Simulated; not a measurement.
# KCl: single points about a listed cell, part 2 of 2

A set of self-consistent runs on KCl under further strains and shifts, swapped elements, distortions that keep the symmetry, to map its energy surface near the listed cell.

DFT PBE, scalar-relativistic, plane waves, PAW. Earlier steps stand in the parts before.

### 7 A change within the space group

Against the listed cell: strain xx, yy, zz, yz, xz, xy = +2.0, +2.0, +2.0, +0.0, +0.0, +0.0 %.

Contents of input.yaml:

```yaml
crystal:
  lattice:
    - [0.0, 3.219600732, 3.219600732]
    - [3.219600732, 0.0, 3.219600732]
    - [3.219600732, 3.219600732, 0.0]
  atoms:
    - { symbol: K, position: [0.0, 0.0, 0.0] }
    - { symbol: Cl, position: [0.5, 0.5, 0.5] }
basis:
  ecutwfc: 420
kpoints:
  mp_grid: { grid: [6, 6, 6] }
hamiltonian:
  xc: pbe
scf:
  occupations: { method: gaussian, width: 0.02 }
output:
  forces: true
  stress: true
  eigenvalues: true
```

On the command line:

```
$ dft run input.yaml --threads 1 --pin off --max-ram 1331MiB --backend cpu --events-out ev --progress --plain --runs-dir out
```

The log of the run (excerpt; [...] marks lines left out):

```text
Warning: RAYON_NUM_THREADS=1 ignored (pool sized by the plan → 1); use --threads N
[...]
Pseudopotentials: kind: paw
Pseudopotential: K, paw, valence charge 9, recommended cutoff 420 eV (normal), K.paw
Pseudopotential: Cl, paw, valence charge 7, recommended cutoff 420 eV (normal), Cl.paw
Functional definition: PBE
[...]
Crystal: 2 atoms, lattice volume = 66.748 Å³
Basis set: ecut = 420 eV, 1291 PW (Γ), exchange–correlation on 64×64×64 points (8 copies of the dense FFT grid, shifted against one another)
Bands: 12, of which v1, the nominal top of the filled ones, is band 8 counted from 1 (7 counted from 0)
Symmetry: 48 space group operations
Space group: Fm-3m (ITA 225), of the structure as read, at distance tolerance 4.1e-5 Å
k-points: 16 of 216
[...]
SCF iter   1: F=—  HF=-2621.224052 eV  |F-HF|=—  |Δ(HF+E_count)|=         —  Δρ=2.47e-4  dr2=3.53e-5  ethr=1.77e-3  ⟨swp⟩=6.5  Hψ=1241  notcnv=0
[...]
SCF iter   6: F=-2621.223775 eV  HF=-2621.223775 eV  |F-HF|=3.18e-12  |Δ(HF+E_count)|=   3.50e-9  Δρ=2.00e-7  dr2=2.38e-11  ethr=8.38e-12  ⟨swp⟩=1.0  Hψ=560  notcnv=0
[...]
SCF converged after 6 iterations
Free energy (F): -2621.223775 eV
[...]
E sigma→0 (E₀):  -2621.223775 eV
Fermi energy:    2.894173 eV
[...]
--- Forces (eV/Å), atoms counted from 1 ---
  atom   1  K     -0.00000000     0.00000000    -0.00000000
  atom   2  Cl     0.00000000    -0.00000000    -0.00000000
[...]
--- Stress (GPa, compression-positive) ---
       -0.410378       0.000000       0.000000
        0.000000      -0.410378       0.000000
       -0.000000      -0.000000      -0.410378
  P = ⅓ Tr σ = -0.4104 GPa (-4.104 kbar)
--- Band table (eV; the first three rows and the last of 16) ---
  k-point 0: bands = ["-26.9510", "-11.6302", "-10.4106", "-10.4106", "-10.4106", "0.4144", "0.4144", "0.4144", "5.3738", "8.7307", "8.7307", "8.7307"]
[...]
```

Wall time 2.4 s (1 thread of an x86-64 CPU, shared host); peak memory 0.31 GiB.

### 8 A change within the space group

The change: strain xx, yy, zz, yz, xz, xy = +1.4, +1.4, +1.4, +0.0, +0.0, +0.0 %.

input.yaml, as its differences from that of step 7:

```diff
@@ -2,5 +2,5 @@
   lattice:
-    - [0.0, 3.219600732, 3.219600732]
-    - [3.219600732, 0.0, 3.219600732]
-    - [3.219600732, 3.219600732, 0.0]
+    - [0.0, 3.200948181, 3.200948181]
+    - [3.200948181, 0.0, 3.200948181]
+    - [3.200948181, 3.200948181, 0.0]
   atoms:
```

On the command line:

```
$ dft run input.yaml --threads 1 --pin off --max-ram 1331MiB --backend cpu --events-out ev --progress --plain --runs-dir out
```

The log of the run (excerpt; [...] marks lines left out):

```text
Warning: RAYON_NUM_THREADS=1 ignored (pool sized by the plan → 1); use --threads N
[...]
Pseudopotentials: kind: paw
Pseudopotential: K, paw, valence charge 9, recommended cutoff 420 eV (normal), K.paw
Pseudopotential: Cl, paw, valence charge 7, recommended cutoff 420 eV (normal), Cl.paw
Functional definition: PBE
[...]
Crystal: 2 atoms, lattice volume = 65.594 Å³
Basis set: ecut = 420 eV, 1243 PW (Γ), exchange–correlation on 64×64×64 points (8 copies of the dense FFT grid, shifted against one another)
Bands: 12, of which v1, the nominal top of the filled ones, is band 8 counted from 1 (7 counted from 0)
Symmetry: 48 space group operations
Space group: Fm-3m (ITA 225), of the structure as read, at distance tolerance 4.0e-5 Å
k-points: 16 of 216
[...]
SCF iter   1: F=—  HF=-2621.226043 eV  |F-HF|=—  |Δ(HF+E_count)|=         —  Δρ=2.26e-4  dr2=2.55e-5  ethr=1.77e-3  ⟨swp⟩=6.4  Hψ=1241  notcnv=0
[...]
SCF iter   6: F=-2621.225813 eV  HF=-2621.225813 eV  |F-HF|=2.50e-10  |Δ(HF+E_count)|=   2.73e-8  Δρ=3.78e-7  dr2=9.01e-11  ethr=2.57e-11  ⟨swp⟩=2.0  Hψ=576  notcnv=0
[...]
SCF converged after 6 iterations
Free energy (F): -2621.225813 eV
[...]
E sigma→0 (E₀):  -2621.225813 eV
Fermi energy:    3.029491 eV
[...]
--- Forces (eV/Å), atoms counted from 1 ---
  atom   1  K     -0.00000000     0.00000000     0.00000000
  atom   2  Cl     0.00000000     0.00000000    -0.00000000
[...]
--- Stress (GPa, compression-positive) ---
       -0.151088       0.000000       0.000000
        0.000000      -0.151088       0.000000
        0.000000       0.000000      -0.151088
  P = ⅓ Tr σ = -0.1511 GPa (-1.511 kbar)
--- Band table (eV; the first three rows and the last of 16) ---
  k-point 0: bands = ["-26.7988", "-11.5405", "-10.2589", "-10.2589", "-10.2589", "0.5215", "0.5215", "0.5215", "5.5373", "8.8515", "8.8515", "8.8515"]
[...]
```

Wall time 2.3 s (1 thread of an x86-64 CPU, shared host); peak memory 0.31 GiB.

### 9 One element swapped, cell strained: K → Li, first probe

What differs from the listed cell: Li takes all sites of K, and lengths are scaled by 0.852 as a first guess of the size; strain xx, yy, zz, yz, xz, xy = -3.1, -3.1, -3.1, +0.0, +0.0, +0.0 %.

Contents of input.yaml:

```yaml
crystal:
  lattice:
    - [0.0, 2.6068537475, 2.6068537475]
    - [2.6068537475, 0.0, 2.6068537475]
    - [2.6068537475, 2.6068537475, 0.0]
  atoms:
    - { symbol: Li, position: [0.0, 0.0, 0.0] }
    - { symbol: Cl, position: [0.5, 0.5, 0.5] }
basis:
  ecutwfc: 420
kpoints:
  mp_grid: { grid: [6, 6, 6] }
hamiltonian:
  xc: pbe
scf:
  occupations: { method: gaussian, width: 0.1 }
output:
  forces: true
  stress: true
  eigenvalues: true
```

On the command line:

```
$ dft run input.yaml --threads 1 --pin off --max-ram 1331MiB --backend cpu --events-out ev --progress --plain --runs-dir out
```

The log of the run (excerpt; [...] marks lines left out):

```text
[...]
SCF converged after 6 iterations
Free energy (F): -1287.829362 eV
[...]
E sigma→0 (E₀):  -1287.829362 eV
Fermi energy:    4.326492 eV
[...]
--- Forces (eV/Å), atoms counted from 1 ---
  atom   1  Li    -0.00000000     0.00000000    -0.00000000
  atom   2  Cl     0.00000000     0.00000000    -0.00000000
[...]
--- Stress (GPa, compression-positive) ---
       -1.073772       0.000000       0.000000
       -0.000000      -1.073772       0.000000
       -0.000000      -0.000000      -1.073772
  P = ⅓ Tr σ = -1.0738 GPa (-10.738 kbar)
--- Band table (eV; the first three rows and the last of 16) ---
  k-point 0: bands = ["-42.3004", "-11.9367", "1.2964", "1.2964", "1.2964", "7.3547", "13.0507", "13.0507", "13.0507"]
[...]
```

It took 1.6 s on 1 thread of an x86-64 CPU, shared host; peak memory 0.28 GiB.

### 10 One element swapped, cell strained: K → Li

input.yaml, as its differences from that of step 9:

```diff
@@ -11,3 +11,3 @@
 kpoints:
-  mp_grid: { grid: [6, 6, 6] }
+  mp_grid: { grid: [8, 8, 8] }
 hamiltonian:
@@ -15,3 +15,3 @@
 scf:
-  occupations: { method: gaussian, width: 0.1 }
+  occupations: { method: gaussian, width: 0.02 }
 output:
```

On the command line:

```
$ dft run input.yaml --threads 1 --pin off --max-ram 1331MiB --backend cpu --events-out ev --progress --plain --runs-dir out
```

The log of the run (excerpt; [...] marks lines left out):

```text
Warning: RAYON_NUM_THREADS=1 ignored (pool sized by the plan → 1); use --threads N
[...]
Pseudopotentials: kind: paw
Pseudopotential: Li, paw, valence charge 3, recommended cutoff 420 eV (normal), Li.paw
Pseudopotential: Cl, paw, valence charge 7, recommended cutoff 420 eV (normal), Cl.paw
Functional definition: PBE
[...]
Crystal: 2 atoms, lattice volume = 35.431 Å³
Basis set: ecut = 420 eV, 701 PW (Γ), exchange–correlation on 50×50×50 points (8 copies of the dense FFT grid, shifted against one another)
Bands: 9, of which v1, the nominal top of the filled ones, is band 5 counted from 1 (4 counted from 0)
Symmetry: 48 space group operations
Space group: Fm-3m (ITA 225), of the structure as read, at distance tolerance 3.3e-5 Å
k-points: 29 of 512
[...]
SCF iter   1: F=—  HF=-1287.829534 eV  |F-HF|=—  |Δ(HF+E_count)|=         —  Δρ=2.10e-4  dr2=1.39e-5  ethr=1.77e-3  ⟨swp⟩=6.9  Hψ=1858  notcnv=0
[...]
SCF iter   6: F=-1287.829473 eV  HF=-1287.829473 eV  |F-HF|=7.47e-9  |Δ(HF+E_count)|=   6.02e-8  Δρ=4.36e-6  dr2=9.91e-9  ethr=1.00e-9  ⟨swp⟩=4.0  Hψ=724  notcnv=0
[...]
SCF converged after 6 iterations
Free energy (F): -1287.829473 eV
[...]
E sigma→0 (E₀):  -1287.829473 eV
Fermi energy:    4.325376 eV
[...]
--- Forces (eV/Å), atoms counted from 1 ---
  atom   1  Li    -0.00000000     0.00000000     0.00000000
  atom   2  Cl     0.00000000     0.00000000     0.00000000
[...]
--- Stress (GPa, compression-positive) ---
       -1.076468       0.000000       0.000000
       -0.000000      -1.076468      -0.000000
       -0.000000       0.000000      -1.076468
  P = ⅓ Tr σ = -1.0765 GPa (-10.765 kbar)
--- Band table (eV; the first three rows and the last of 29) ---
  k-point 0: bands = ["-42.3002", "-11.9371", "1.2961", "1.2961", "1.2961", "7.3546", "13.0505", "13.0505", "13.0505"]
[...]
```

Run time: 1.9 s. Hardware: 1 thread of an x86-64 CPU, shared host; peak memory 0.29 GiB.

### 11 Results

The summary covers parts 1 to 2.

```
step                                        case  energy (meV/atom)  pressure (GPa)  largest force (eV/Å)  gap on the mesh (eV)
   2                  a change within a subgroup               +0.0             1.7                  0.16                  5.30
   3        a distortion that keeps the symmetry              -18.4             0.3                  0.00                  5.10
   5  one element swapped, cell strained: K → Na                n/a            -3.0                  0.00                  4.35
   6        a distortion that keeps the symmetry               -3.6            -1.3                  0.00                  4.73
   7             a change within the space group              -17.7            -0.4                  0.00                  4.96
   8             a change within the space group              -18.7            -0.2                  0.00                  5.02
  10  one element swapped, cell strained: K → Li                n/a            -1.1                  0.00                  6.06
```

Energies are counted from step 2, with the smearing taken to zero. Other atoms or functionals have another zero of energy (n/a). 

Among the distorted cells of the listed formula and level the largest force, 0.16 eV/Å, comes in step 2, shared by 2 atoms. The pressure is 1.7 GPa in the smallest cell and -1.3 GPa in the largest; between them shape and moved atoms count too. Among the distorted cells of the listed formula and level the gap runs from 4.73 eV to 5.30 eV.

These are semilocal Kohn-Sham gaps, which aren't the measured quantity. Such gaps usually fall short of the measured ones.
